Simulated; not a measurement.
# NiGe: one candidate structure

Aim: relax NiGe from this start, structure reported for this formula (Pnma, No. 62), and see where it ends.

Program: an electronic-structure code. Level of theory: DFT PBE, scalar-relativistic, plane waves, PAW. These are calculated values, not measurements.

## (1) The system as given

Symmetry: Pnma, No. 62, orthorhombic system. The conventional cell has a = 5.381 Å, b = 3.428 Å, c = 5.811 Å, α = 90.00°, β = 90.00°, γ = 90.00°. Ni (site symmetry m) is surrounded by 6 Ge at 2.33 to 2.49 Å. Ge (site symmetry m) has 6 Ni at 2.33 to 2.49 Å as nearest neighbours.

Structure file:

```
Ni Ge
1.0
     5.38100    0.00000    0.00000
     0.00000    3.42800    0.00000
     0.00000    0.00000    5.81100
Ni Ge
4 4
Cartesian
  5.3541 2.5710 1.1041
  0.0269 0.8570 4.7069
  2.7174 0.8570 4.0096
  2.6636 2.5710 1.8014
  4.3694 2.5710 3.3878
  1.0116 0.8570 2.4232
  3.7021 0.8570 0.4823
  1.6789 2.5710 5.3287
```

## (2) A first look at the start

Input file input.yaml:

```yaml
crystal:
  lattice:
    - [5.381, 0.0, 0.0]
    - [0.0, 3.428, 0.0]
    - [0.0, 0.0, 5.811]
  atoms:
    - { symbol: Ni, position: [0.995, 0.75, 0.19], spin: 2.0 }
    - { symbol: Ni, position: [0.005, 0.25, 0.81], spin: 2.0 }
    - { symbol: Ni, position: [0.505, 0.25, 0.69], spin: 2.0 }
    - { symbol: Ni, position: [0.495, 0.75, 0.31], spin: 2.0 }
    - { symbol: Ge, position: [0.812, 0.75, 0.583] }
    - { symbol: Ge, position: [0.188, 0.25, 0.417] }
    - { symbol: Ge, position: [0.688, 0.25, 0.083] }
    - { symbol: Ge, position: [0.312, 0.75, 0.917] }
basis:
  ecutwfc: 420
kpoints:
  mp_grid: { grid: [4, 6, 4] }
hamiltonian:
  xc: pbe
scf:
  occupations: { method: gaussian, width: 0.1 }
  lower_state_search: "off"
output:
  forces: true
  stress: true
  eigenvalues: true
  populations: true
magnetization:
  spin_polarized: true
```

Command:

```console
> dft run input.yaml --threads 1 --pin off --max-ram 2560MiB --backend cpu --events-out ev --progress --plain --runs-dir out
```

The program printed, cut to the lines that bear on the results:

```text
[...]
SCF converged after 14 iterations
Magnetization: -0.0000 μB (64.0000 up, 64.0000 down)
Absolute magnetization: 0.0000 μB (∫|ρ↑−ρ↓|, with the PAW one-centre terms)
Spin contamination: 0.0000 ħ² per cell (⟨S²⟩ above its minimum at these occupations)
[...]
Free energy (F): -40541.259479 eV
[...]
E sigma→0 (E₀):  -40541.256219 eV
Entropy (-TS):   -0.006521 eV (-0.815 meV/atom)
Fermi energy:    15.517717 eV
[...]
--- Forces (eV/Å), atoms counted from 1 ---
  atom   1  Ni    -0.07472070     0.00000000    -0.03987743
  atom   2  Ni     0.07472070     0.00000000     0.03987743
  atom   3  Ni     0.07472070     0.00000000    -0.03987743
[...]
  atom   7  Ge     0.02000978     0.00000000     0.13056978
  atom   8  Ge    -0.02000978     0.00000000    -0.13056978
[...]
--- Stress (GPa, compression-positive) ---
        4.271763       0.000000       0.000000
        0.000000       2.460270       0.000000
        0.000000       0.000000       3.906875
  P = ⅓ Tr σ = 3.5463 GPa (35.463 kbar)
--- Band table (eV; the first three rows and the last of 72) ---
[...]
--- Löwdin populations: 8 sites ---
  site symbol       q [e]    m [muB]
     0     Ni     17.4751    -0.0000
     1     Ni     17.4751    -0.0000
     2     Ni     17.4751    -0.0000
     3     Ni     17.4751    -0.0000
     4     Ge     14.3462     0.0000
     5     Ge     14.3462     0.0000
     6     Ge     14.3462     0.0000
     7     Ge     14.3462     0.0000
  spilling = 0.005584 (of n_electrons = 128.000000)
```

Run time: 63 s. Hardware: 1 thread of Intel Xeon Platinum 8259CL at 2.50GHz (Skylake/Cascade Lake), shared host; peak memory 0.75 GiB.

Site by site:

```csv
atom,Löwdin electrons
Ni1,17.48
Ni2,17.48
Ni3,17.48
Ni4,17.48
Ge5,14.35
Ge6,14.35
Ge7,14.35
Ge8,14.35
```

The Löwdin counts miss 0.71 of the 128 electrons, which the atomic orbitals do not span, so they are no charges.

Read-out: pressure 3.5 GPa, largest force 0.13 eV/Å, gap on this mesh none (metal). By this gap the next run takes a mesh of 8×12×8.

(Part 1 of 3 ends here.)
